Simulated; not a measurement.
**Co3W: a trial structure relaxed**

Aim: relax Co3W from this start, structure reported for this formula (P6_3/mmc, No. 194), and see where it ends.

Program: an electronic-structure code. Level of theory: DFT PBE, scalar-relativistic, plane waves, PAW. These are calculated values, not measurements.

## 1. The starting structure

It takes space group P6_3/mmc (No. 194, hexagonal). Conventional cell: a = 5.120 Å, b = 5.120 Å, c = 4.120 Å, α = 90.00°, β = 90.00°, γ = 120.00°. Co (site symmetry mm2) is surrounded by 4 W at 2.53 to 2.56 Å and 8 Co at 2.54 to 2.57 Å. Around W (site symmetry -6m2) lie 12 Co at 2.53 to 2.56 Å.

Structure file:

```
Co W
1.0
     5.12000    0.00000    0.00000
    -2.56000    4.43405    0.00000
     0.00000    0.00000    4.12000
Co W
6 2
Direct
  0.83300 0.66600 0.25000
  0.16700 0.83300 0.75000
  0.33400 0.16700 0.25000
  0.16700 0.33400 0.75000
  0.83300 0.16700 0.25000
  0.66600 0.83300 0.75000
  0.33333 0.66667 0.25000
  0.66667 0.33333 0.75000
```

## 2. Quick check of gap, pressure and forces

input.yaml reads:

```yaml
crystal:
  lattice:
    - [5.1199999708, 0.0, 0.0]
    - [-2.5599999854, 4.4340500421, 0.0]
    - [0.0, 0.0, 4.12]
  atoms:
    - { symbol: Co, position: [0.833, 0.666, 0.25], spin: 3.0 }
    - { symbol: Co, position: [0.167, 0.833, 0.75], spin: 3.0 }
    - { symbol: Co, position: [0.334, 0.167, 0.25], spin: 3.0 }
    - { symbol: Co, position: [0.167, 0.334, 0.75], spin: 3.0 }
    - { symbol: Co, position: [0.833, 0.167, 0.25], spin: 3.0 }
    - { symbol: Co, position: [0.666, 0.833, 0.75], spin: 3.0 }
    - { symbol: W, position: [0.3333333333, 0.6666666667, 0.25] }
    - { symbol: W, position: [0.6666666667, 0.3333333333, 0.75] }
basis:
  ecutwfc: 420
kpoints:
  mp_grid: { grid: [6, 6, 4] }
hamiltonian:
  xc: pbe
scf:
  occupations: { method: gaussian, width: 0.1 }
  lower_state_search: "off"
output:
  forces: true
  stress: true
  eigenvalues: true
  populations: true
magnetization:
  spin_polarized: true
```

The run is started by

```console
> dft run input.yaml --threads 1 --pin off --max-ram 2560MiB --backend cpu --events-out ev --progress --plain --runs-dir out
```

The log of the run, shortened:

```text
[...]
SCF converged after 15 iterations
Magnetization: 1.8607 μB (65.9303 up, 64.0697 down)
Absolute magnetization: 2.9478 μB (∫|ρ↑−ρ↓|, with the PAW one-centre terms)
Spin contamination: 0.0666 ħ² per cell (⟨S²⟩ above its minimum at these occupations)
[...]
Free energy (F): -51527.189011 eV
[...]
E sigma→0 (E₀):  -51527.178170 eV
Entropy (-TS):   -0.021681 eV (-2.710 meV/atom)
Fermi energy:    20.665645 eV
[...]
--- Forces (eV/Å), atoms counted from 1 ---
  atom   1  Co     0.00000000     0.74565895     0.00000000
  atom   2  Co    -0.64575960     0.37282948     0.00000000
  atom   3  Co    -0.64575960    -0.37282948    -0.00000000
  atom   4  Co    -0.00000000    -0.74565895    -0.00000000
  atom   5  Co     0.64575960    -0.37282948    -0.00000000
  atom   6  Co     0.64575960     0.37282948     0.00000000
  atom   7  W      0.00000000     0.00000000     0.00000000
  atom   8  W     -0.00000000     0.00000000    -0.00000000
[...]
--- Stress (GPa, compression-positive) ---
       -1.216687       0.000000       0.000000
       -0.000000      -1.216687       0.000000
        0.000000       0.000000      -2.897585
  P = ⅓ Tr σ = -1.7770 GPa (-17.770 kbar)
--- Band table (eV; the first three rows and the last of 42) ---
[...]
--- Löwdin populations: 8 sites ---
  site symbol       q [e]    m [muB]
     0     Co     16.7715     0.3994
     1     Co     16.7715     0.3994
     2     Co     16.7715     0.3994
     3     Co     16.7715     0.3994
     4     Co     16.7715     0.3994
     5     Co     16.7715     0.3994
     6      W     13.9356    -0.2167
     7      W     13.9356    -0.2167
  spilling = 0.011538 (of n_electrons = 130.000000)
```

Wall time 24 s (1 thread of Intel Xeon 6975P-C (Granite Rapids), shared host); peak memory 0.62 GiB.

Per atom:

```csv
atom,moment in the atom's sphere (μB),Löwdin electrons
Co1,0.40,16.77
Co2,0.40,16.77
Co3,0.40,16.77
Co4,0.40,16.77
Co5,0.40,16.77
Co6,0.40,16.77
W7,-0.13,13.94
W8,-0.13,13.94
```

The Löwdin counts miss 1.50 of the 130 electrons, which the atomic orbitals do not span, so they are no charges.

The probe gives pressure -1.8 GPa, largest force 0.75 eV/Å, gap on this mesh none (metal). Stress or forces are large, so a loose relaxation on a coarse mesh comes first.

## 3. Rough relaxation on the coarse mesh

input.yaml reads:

```yaml
crystal:
  lattice:
    - [5.1199999708, 0.0, 0.0]
    - [-2.5599999854, 4.4340500421, 0.0]
    - [0.0, 0.0, 4.12]
  atoms:
    - { symbol: Co, position: [0.833, 0.666, 0.25], spin: 0.44 }
    - { symbol: Co, position: [0.167, 0.833, 0.75], spin: 0.44 }
    - { symbol: Co, position: [0.334, 0.167, 0.25], spin: 0.44 }
    - { symbol: Co, position: [0.167, 0.334, 0.75], spin: 0.44 }
    - { symbol: Co, position: [0.833, 0.167, 0.25], spin: 0.44 }
    - { symbol: Co, position: [0.666, 0.833, 0.75], spin: 0.44 }
    - { symbol: W, position: [0.3333333333, 0.6666666667, 0.25], spin: -0.15 }
    - { symbol: W, position: [0.6666666667, 0.3333333333, 0.75], spin: -0.15 }
basis:
  ecutwfc: 420
kpoints:
  mp_grid: { grid: [6, 6, 4] }
hamiltonian:
  xc: pbe
scf:
  occupations: { method: gaussian, width: 0.1 }
  lower_state_search: "off"
output:
  forces: true
  stress: true
  eigenvalues: true
  populations: true
magnetization:
  spin_polarized: true
relax:
  adjacent_minimum: "off"
  f_tol: 0.04
  max_steps: 70
  cell: { stress_tol: 0.4 }
```

The run is started by

```console
> dft run input.yaml --threads 1 --pin off --max-ram 2560MiB --backend cpu --events-out ev --progress --plain --runs-dir out
```

The log of the run:

```text
Warning: RAYON_NUM_THREADS=1 ignored (pool sized by the plan → 1); use --threads N
Engine: dft, x86_64-unknown-linux-gnu
Pseudopotentials: kind: paw
Pseudopotential: Co, paw, valence charge 17, recommended cutoff 420 eV (normal), Co.paw
Pseudopotential: W, paw, valence charge 14, recommended cutoff 420 eV (normal), W.paw
Functional definition: PBE
  parameter kappa = 0.804
  parameter beta = 0.06672455060314922
  exchange = pbe_x(kappa = kappa, mu = beta*pi^2/3)
  correlation = pbe_c(beta = beta)
Crystal: 8 atoms, lattice volume = 93.534 Å³
Basis set: ecut = 420 eV, 1843 PW (Γ), exchange–correlation on 72×72×60 points (8 copies of the dense FFT grid, shifted against one another)
Bands: 80, of which v1, the nominal top of the filled ones, is band 65 counted from 1 (64 counted from 0)
Symmetry: 24 space group operations
Space group: P63/mmc (ITA 194), of the structure as read, at distance tolerance 4.5e-5 Å
Magnetic group: BNS 194.263 (UNI 1493), of the structure as read, at distance tolerance 4.5e-5 Å
k-points: 21 of 144
Non-local potential: Co, projectors of the file, l = 0: 3, l = 1: 2, l = 2: 3, l = 3: 1
Non-local potential: W, projectors of the file, l = 0: 3, l = 1: 2, l = 2: 2, l = 3: 1
PAW form: soft (Blöchl's): semilocal exchange-correlation on the pseudo side does not see the compensation charge
PAW one-centre angular grid: Co, 590 points (default); XC on 64 Gauss nodes
PAW one-centre angular grid: W, 590 points (default); XC on 64 Gauss nodes
Initial density: superposition of atomic densities (chi_scale 0.1, normalization cell)
Starting moments: Σ|m| = 2.94 μB on 8 of 8 sites
Initial wavefunctions: pseudopotential atomic-orbital guess
Functional: x = pbe(κ = 0.804, μ = 0.2195149727645171), c = pbe(β = 0.06672455060314922)
SCF iter   1: F=—  HF=-51530.094750 eV  |F-HF|=—  |Δ(HF+E_count)|=         —  Δρ=5.83e-2 (↑4.95e-2 ↓5.83e-2)  dr2=1.83e1  dr2_m=5.23e-2  M=1.665 μB ∫|m|=2.341 μB  β_m=0.30  ethr=3.10e-3  ⟨swp⟩=5.0  Hψ=9780  notcnv=0  defer=11
preconditioner: auto → Kerker (q_TF=auto, 2.882 Å⁻¹)  [metal: Δε(μ)=0.003 eV  Ē_g=5.605 eV  σ=0.100 eV  W_gap=0.02  n_scr=32 (ndim 8)  ℏωp=31.2 eV  f_vac=0.000  D(μ)=4.65/eV (n_scr^D=44)]
spin=Collinear: Kerker preconditioning applied to the charge; magnetization (m = ρ↑ − ρ↓) channel mixes plain (no charge-response kernel on spin).
SCF iter   2: F=—  HF=-51528.252767 eV  |F-HF|=—  |Δ(HF+E_count)|=    1.84e0  Δρ=4.17e-2 (↑4.17e-2 ↓3.66e-2)  dr2=3.58e0  dr2_m=4.04e-2  M=1.509 μB ∫|m|=2.297 μB  β_m=0.30  ethr=3.10e-3  ⟨swp⟩=2.6  Hψ=5122  notcnv=0  defer=271
SCF iter   3: F=—  HF=-51527.600862 eV  |F-HF|=—  |Δ(HF+E_count)|=   6.52e-1  Δρ=1.98e-2 (↑1.75e-2 ↓1.98e-2)  dr2=1.99e0  dr2_m=1.06e-2  M=1.638 μB ∫|m|=2.402 μB  β_m=0.30  ethr=2.75e-3  ⟨swp⟩=2.0  Hψ=4529  notcnv=0  defer=271
SCF iter   4: F=—  HF=-51527.193162 eV  |F-HF|=—  |Δ(HF+E_count)|=   4.08e-1  Δρ=7.92e-3 (↑7.92e-3 ↓7.91e-3)  dr2=2.74e-1  dr2_m=5.33e-3  M=1.665 μB ∫|m|=2.470 μB  β_m=0.30  ethr=1.53e-3  ⟨swp⟩=2.4  Hψ=5647  notcnv=0  defer=255
SCF iter   5: F=—  HF=-51527.179612 eV  |F-HF|=—  |Δ(HF+E_count)|=   1.36e-2  Δρ=3.77e-3 (↑3.49e-3 ↓3.77e-3)  dr2=2.38e-2  dr2_m=3.97e-3  M=1.679 μB ∫|m|=2.509 μB  β_m=0.30  ethr=2.11e-4  ⟨swp⟩=2.0  Hψ=4267  notcnv=0  defer=255
SCF iter   6: F=—  HF=-51527.181412 eV  |F-HF|=—  |Δ(HF+E_count)|=   1.80e-3  Δρ=3.08e-3 (↑3.08e-3 ↓1.49e-3)  dr2=3.34e-3  dr2_m=3.57e-3  M=1.697 μB ∫|m|=2.549 μB  β_m=1.00  ethr=1.83e-5  ⟨swp⟩=2.0  Hψ=5934  notcnv=0  defer=255
SCF iter   7: F=—  HF=-51527.184303 eV  |F-HF|=—  |Δ(HF+E_count)|=   2.89e-3  Δρ=3.06e-3 (↑3.06e-3 ↓7.13e-4)  dr2=9.16e-3  dr2_m=1.42e-3  M=1.715 μB ∫|m|=2.630 μB  β_m=1.00  ethr=2.57e-6  ⟨swp⟩=2.0  Hψ=4527  notcnv=0  defer=255
SCF iter   8: F=—  HF=-51527.184908 eV  |F-HF|=—  |Δ(HF+E_count)|=   6.06e-4  Δρ=1.37e-3 (↑4.31e-4 ↓1.37e-3)  dr2=1.47e-3  dr2_m=5.19e-4  M=1.734 μB ∫|m|=2.674 μB  β_m=1.00  ethr=2.57e-6  ⟨swp⟩=2.1  Hψ=5751  notcnv=0  defer=255
SCF iter   9: F=—  HF=-51527.185671 eV  |F-HF|=—  |Δ(HF+E_count)|=   7.62e-4  Δρ=8.84e-4 (↑3.89e-4 ↓8.84e-4)  dr2=1.57e-4  dr2_m=3.10e-4  M=1.751 μB ∫|m|=2.707 μB  β_m=1.00  ethr=1.13e-6  ⟨swp⟩=2.0  Hψ=3861  notcnv=0  defer=255
SCF iter  10: F=—  HF=-51527.186597 eV  |F-HF|=—  |Δ(HF+E_count)|=   9.26e-4  Δρ=9.09e-4 (↑1.45e-4 ↓9.09e-4)  dr2=4.82e-4  dr2_m=2.20e-4  M=1.766 μB ∫|m|=2.735 μB  β_m=1.00  ethr=1.21e-7  ⟨swp⟩=2.0  Hψ=5140  notcnv=0  defer=255
SCF iter  11: F=—  HF=-51527.187179 eV  |F-HF|=—  |Δ(HF+E_count)|=   5.81e-4  Δρ=7.67e-4 (↑1.57e-4 ↓7.67e-4)  dr2=3.04e-4  dr2_m=1.74e-4  M=1.778 μB ∫|m|=2.760 μB  β_m=0.30  ethr=1.21e-7  ⟨swp⟩=2.0  Hψ=3779  notcnv=0  defer=255
Mixer restart at iter 11: flushing history
spin-set hold released at iteration 11 (site moments contracting): the magnetisation degrees of freedom join the quasi-Newton model from the next iteration; the mixer history was flushed
SCF iter  12: F=—  HF=-51527.187756 eV  |F-HF|=—  |Δ(HF+E_count)|=   5.78e-4  Δρ=6.82e-4 (↑6.23e-4 ↓6.82e-4)  dr2=3.90e-6  dr2_m=3.64e-4  M=1.789 μB ∫|m|=2.778 μB  β_m=0.65  ethr=1.21e-7  ⟨swp⟩=2.0  Hψ=4692  notcnv=0  defer=255
SCF iter  13: F=—  HF=-51527.188644 eV  |F-HF|=—  |Δ(HF+E_count)|=   8.88e-4  Δρ=1.48e-3 (↑2.95e-4 ↓1.48e-3)  dr2=1.14e-3  dr2_m=6.40e-4  M=1.813 μB ∫|m|=2.824 μB  β_m=0.21  ethr=3.00e-9  ⟨swp⟩=3.0  Hψ=7508  notcnv=0  defer=255
SCF iter  14: F=—  HF=-51527.188769 eV  |F-HF|=—  |Δ(HF+E_count)|=   1.24e-4  Δρ=1.07e-3 (↑1.07e-3 ↓6.92e-4)  dr2=1.06e-4  dr2_m=6.61e-4  M=1.827 μB ∫|m|=2.852 μB  β_m=0.51  ethr=3.00e-9  ⟨swp⟩=3.0  Hψ=7158  notcnv=0  defer=255
SCF iter  15: F=—  HF=-51527.188957 eV  |F-HF|=—  |Δ(HF+E_count)|=   1.89e-4  Δρ=3.29e-4 (↑3.29e-4 ↓2.84e-4)  dr2=1.42e-6  dr2_m=8.06e-5  M=1.846 μB ∫|m|=2.904 μB  β_m=0.81  ethr=3.00e-9  ⟨swp⟩=3.0  Hψ=6823  notcnv=0  defer=255
SCF iter  16: F=—  HF=-51527.189011 eV  |F-HF|=—  |Δ(HF+E_count)|=   5.35e-5  Δρ=9.29e-5 (↑7.32e-5 ↓9.29e-5)  dr2=1.79e-5  dr2_m=5.44e-7  M=1.861 μB ∫|m|=2.944 μB  β_m=0.90  ethr=1.09e-9  ⟨swp⟩=3.0  Hψ=7140  notcnv=0  defer=255
SCF iter  17: F=—  HF=-51527.189011 eV  |F-HF|=—  |Δ(HF+E_count)|=   1.08e-7  Δρ=3.70e-5 (↑6.98e-6 ↓3.70e-5)  dr2=1.21e-6  dr2_m=2.39e-7  M=1.860 μB ∫|m|=2.945 μB  β_m=0.93  ethr=1.09e-9  ⟨swp⟩=2.0  Hψ=5192  notcnv=0  defer=255
SCF iter  18: F=—  HF=-51527.189011 eV  |F-HF|=—  |Δ(HF+E_count)|=   8.36e-8  Δρ=1.81e-5 (↑1.81e-5 ↓1.04e-5)  dr2=5.71e-7  dr2_m=1.49e-8  M=1.861 μB ∫|m|=2.946 μB  β_m=0.97  ethr=9.33e-10  ⟨swp⟩=2.0  Hψ=4127  notcnv=0  defer=255
SCF iter  19: F=—  HF=-51527.189011 eV  |F-HF|=—  |Δ(HF+E_count)|=   1.61e-8  Δρ=1.08e-5 (↑1.08e-5 ↓5.72e-6)  dr2=1.88e-7  dr2_m=6.43e-9  M=1.861 μB ∫|m|=2.947 μB  β_m=0.86  ethr=4.39e-10  ⟨swp⟩=1.0  Hψ=3110  notcnv=0  defer=255
SCF iter  20: F=-51527.189011 eV  HF=-51527.189011 eV  |F-HF|=2.76e-9  |Δ(HF+E_count)|=   1.47e-8  Δρ=2.16e-6 (↑2.16e-6 ↓3.97e-7)  dr2=3.01e-9  dr2_m=1.14e-9  M=1.861 μB ∫|m|=2.947 μB  ethr=7.69e-11  ⟨swp⟩=9.7  Hψ=11453  notcnv=0
SCF 1 converged in 20 iterations: F = -51527.189011 eV  dr2 = 3.01e-9
relax step   1: F+E_penalty+E_count = -51527.18901062 eV  Δ(F+E_penalty+E_count) = +0.000e0 eV  max|allowed force component| = 7.457e-1 eV/Å  Δτ_max = 0.0000 Å  P = -1.777 GPa  Ω = 93.534 Å³  (20 SCF iters, dr2 threshold 1.00e-7 eV, accepted)
[... 19 lines left out ...]
relax step   2: F+E_penalty+E_count = -51527.26599998 eV  Δ(F+E_penalty+E_count) = -7.699e-2 eV  max|allowed force component| = 3.805e-1 eV/Å  Δτ_max = 0.0209 Å  P = -0.741 GPa  Ω = 92.952 Å³  energy of the carried Pulay correction = +4.979e-4 eV  (9 SCF iters, dr2 threshold 8.00e-7 eV, accepted)
[... 17 lines left out ...]
relax step   3: F+E_penalty+E_count = -51527.29150654 eV  Δ(F+E_penalty+E_count) = -2.551e-2 eV  max|allowed force component| = 8.932e-3 eV/Å  Δτ_max = 0.0217 Å  P = +0.201 GPa  Ω = 92.495 Å³  energy of the carried Pulay correction = +8.910e-4 eV  (10 SCF iters, dr2 threshold 8.00e-7 eV, accepted)
[... 11 lines left out ...]
relax step   4: F+E_penalty+E_count = -51527.29060997 eV  Δ(F+E_penalty+E_count) = +8.966e-4 eV  max|allowed force component| = 8.892e-3 eV/Å  Δτ_max = 0.0000 Å  P = +0.188 GPa  Ω = 92.495 Å³  stress off target by 2.70e-1 GPa  SCF on the basis re-selected at this cell (its energy is not comparable with the rows above)  (6 SCF iters)
basis re-selected at this cell: Δ(F+E_penalty+E_count) = +8.966e-4 eV, ΔP = -0.013 GPa vs the last step (what re-selecting the basis moved, of the pressure what is left beyond the Pulay correction that the steps carried, after the strain that the cell walked since its last selection, with what the two solves' SCF thresholds leave and, on support functions, any second-order correction that the steps lacked; it is no measure of the basis error at this ecutwfc). This SCF's stress stands 2.70e-1 GPa from its target on what of the cell is left free (relax.cell.stress_tol is 4.00e-1 GPa) and its largest allowed force component is 8.89e-3 eV/Å (relax.f_tol is 4.00e-2 eV/Å): within both
SCF converged after 6 iterations
Magnetization: 1.7597 μB (65.8798 up, 64.1202 down)
Absolute magnetization: 2.7639 μB (∫|ρ↑−ρ↓|, with the PAW one-centre terms)
Spin contamination: 0.0577 ħ² per cell (⟨S²⟩ above its minimum at these occupations)
Per-site moments (μB) at R_I (Å): [(0.3737345875564619, 1.0251421182510458), (0.3737345875564609, 1.0251421182510465), (0.37373458755646133, 1.025142118251046), (0.3737345875564608, 1.0251421182510465), (0.3737345875564613, 1.0251421182510458), (0.3737345875564609, 1.0251421182510465), (-0.12465711659003044, 1.050318836868976), (-0.1246571165900312, 1.0503188368689762)]
Free energy (F): -51527.290610 eV
Harris-Foulkes:  -51527.290610 eV  (|F-HF|=5.46e-10)
Internal energy: -51527.262775 eV  (E = F + TS)
E sigma→0 (E₀):  -51527.276693 eV
Entropy (-TS):   -0.027835 eV (-3.479 meV/atom)
Fermi energy:    20.954431 eV
--- Per-component energies (eV) ---
  E_band       = -1443.015460
  E_kinetic    = 3638.769776
  E_local      = -18548.473900  (includes V_loc(G=0)·N_el)
  E_nonlocal   = 2713.882545
  E_hartree    = 7823.276488
  E_xc         = -1493.916290
  E_vxc        = -1716.968880  (∫ρ·V_xc dr)
  E_paw        = -26211.309328  (= ΣΔE_a)
  E_vpaw       = -3176.774752  (= ΣTr[D̂ρ^β])
  E_aug_tail   = 0.000406  (compensation charges beyond the density's cutoff)
  E_ewald      = -19449.492472
  E_smearing   = -0.027835  (= −TS)
  E_closure    = -0.000000  (closes the sum)
  Σ components = -51527.290610   (vs F -51527.290610, Δ=0.00e0)
--- Forces (eV/Å), atoms counted from 1 ---
  atom   1  Co    -0.00000000    -0.00889204     0.00000000
  atom   2  Co     0.00770073    -0.00444602     0.00000000
  atom   3  Co     0.00770073     0.00444602    -0.00000000
  atom   4  Co     0.00000000     0.00889204    -0.00000000
  atom   5  Co    -0.00770073     0.00444602    -0.00000000
  atom   6  Co    -0.00770073    -0.00444602     0.00000000
  atom   7  W      0.00000000    -0.00000000     0.00000000
  atom   8  W     -0.00000000     0.00000000    -0.00000000
  max |Σ_I F_I| component: 1.62e-17 eV/Å
--- Stress (GPa, compression-positive) ---
        0.270286       0.000000       0.000000
        0.000000       0.270286       0.000000
        0.000000       0.000000       0.023527
  P = ⅓ Tr σ = 0.1880 GPa (1.880 kbar)
--- Band table (eV; the first three rows and the last of 42) ---
  k-point 0 ↑: bands = ["-74.2572", "-74.2273", "-74.2273", "-74.2221", "-74.2102", "-74.2102", "-53.2036", "-53.1998", "-37.6251", "-37.6157", "-37.5826", "-37.5826", "-37.5687", "-37.5613", "-37.5613", "-37.5491", "-37.5491", "-37.5205", "-37.4481", "-37.4458", "-37.4458", "-37.4170", "-37.4170", "-37.4149", "-37.4149", "-37.4123", "-17.4745", "-17.4745", "-17.4297", "-17.4297", "-17.4264", "-17.3833", "11.6090", "15.4986", "15.9734", "15.9734", "16.0357", "16.0357", "16.2940", "16.2940", "16.4829", "16.5202", "17.2413", "18.4991", "18.6546", "18.9235", "18.9235", "18.9882", "18.9882", "19.0014", "19.0014", "19.0529", "19.0529", "19.1728", "19.3905", "19.4385", "19.4385", "19.4690", "19.4690", "19.8564", "19.8564", "19.8602", "20.8122", "20.9379", "20.9669", "21.2083", "22.0040", "22.0040", "22.1897", "22.1897", "22.3904", "22.3904", "23.0303", "23.0303", "24.7320", "24.7320", "25.4041", "25.9732", "26.4167", "26.4167"]
[... 3 lines left out ...]
--- Relaxed structure (3 steps of the walk, 3 accepted, 1 SCFs on fresh bases) ---
  F+E_penalty+E_count = -51527.29060997 eV   max|allowed force component| = 8.892e-3 eV/Å   (the final SCF, on the basis selected at the relaxed cell)
  cell:  # Å, volume = 92.4950 Å³
    - [5.107205175545547, -1.0137432376281204e-33, -2.6067683253294527e-33]
    - [-2.5536025877727737, 4.422969424361807, -7.090255126265006e-19]
    - [-1.631493032360228e-33, -6.588074298416167e-19, 4.094691753123896]
  atoms:
    - { symbol: Co, position: [0.8377982393813876, 0.6755964787627755, 0.24999999999999997] }
    - { symbol: Co, position: [0.1622017606186123, 0.8377982393813876, 0.7499999999999999] }
    - { symbol: Co, position: [0.3244035212372246, 0.1622017606186123, 0.24999999999999997] }
    - { symbol: Co, position: [0.1622017606186123, 0.3244035212372246, 0.7499999999999999] }
    - { symbol: Co, position: [0.8377982393813876, 0.1622017606186123, 0.24999999999999997] }
    - { symbol: Co, position: [0.6755964787627753, 0.8377982393813876, 0.7499999999999999] }
    - { symbol: W, position: [0.33333333333333326, 0.6666666666666667, 0.24999999999999997] }
    - { symbol: W, position: [0.6666666666666667, 0.3333333333333333, 0.7499999999999999] }
--- Löwdin populations: 8 sites ---
  site symbol       q [e]    m [muB]
     0     Co     16.7727     0.3759
     1     Co     16.7727     0.3759
     2     Co     16.7727     0.3759
     3     Co     16.7727     0.3759
     4     Co     16.7727     0.3759
     5     Co     16.7727     0.3759
     6      W     13.9283    -0.2012
     7      W     13.9283    -0.2012
  spilling = 0.011592 (of n_electrons = 130.000000)
```

Wall time 65 s (1 thread of Intel Xeon 6975P-C (Granite Rapids), shared host); peak memory 0.63 GiB.

The steps of the relaxation:

| step | E - E(step 1) (eV/cell) | largest force component (eV/Å) | pressure (GPa) | volume (Å³) |
| --- | --- | --- | --- | --- |
| 1 | 0.0000 | 0.7457 | -1.78 | 93.53 |
| 2 | -0.0770 | 0.3805 | -0.74 | 92.95 |
| 3 | -0.1025 | 0.0089 | 0.20 | 92.50 |
| 4 | -0.1016 | 0.0089 | 0.19 | 92.50 |

Step 1 is the start. Step 4 repeats the geometry before it on a plane-wave basis chosen anew for that cell, so its energy need not be comparable with the rows above.

|  | before | after | change |
| --- | --- | --- | --- |
| a (Å) | 5.120 | 5.107 | -0.2 % |
| b (Å) | 5.120 | 5.107 | -0.2 % |
| c (Å) | 4.120 | 4.095 | -0.6 % |
| volume (Å³/atom) | 11.69 | 11.56 | -1.1 % |
| shortest distance (Å) | 2.534 | 2.485 | -1.9 % |
| space group (0.01 Å) | P6_3/mmc | P6_3/mmc | same |

The run keeps the 24 symmetry operations of the start, so it could not have lowered the symmetry.

Per atom:

```csv
atom,moment in the atom's sphere (μB),Löwdin electrons
Co1,0.37,16.77
Co2,0.37,16.77
Co3,0.37,16.77
Co4,0.37,16.77
Co5,0.37,16.77
Co6,0.37,16.77
W7,-0.12,13.93
W8,-0.12,13.93
```

The Löwdin counts miss 1.51 of the 130 electrons, which the atomic orbitals do not span, so they are no charges.

(Continued in part 2 of 2.)
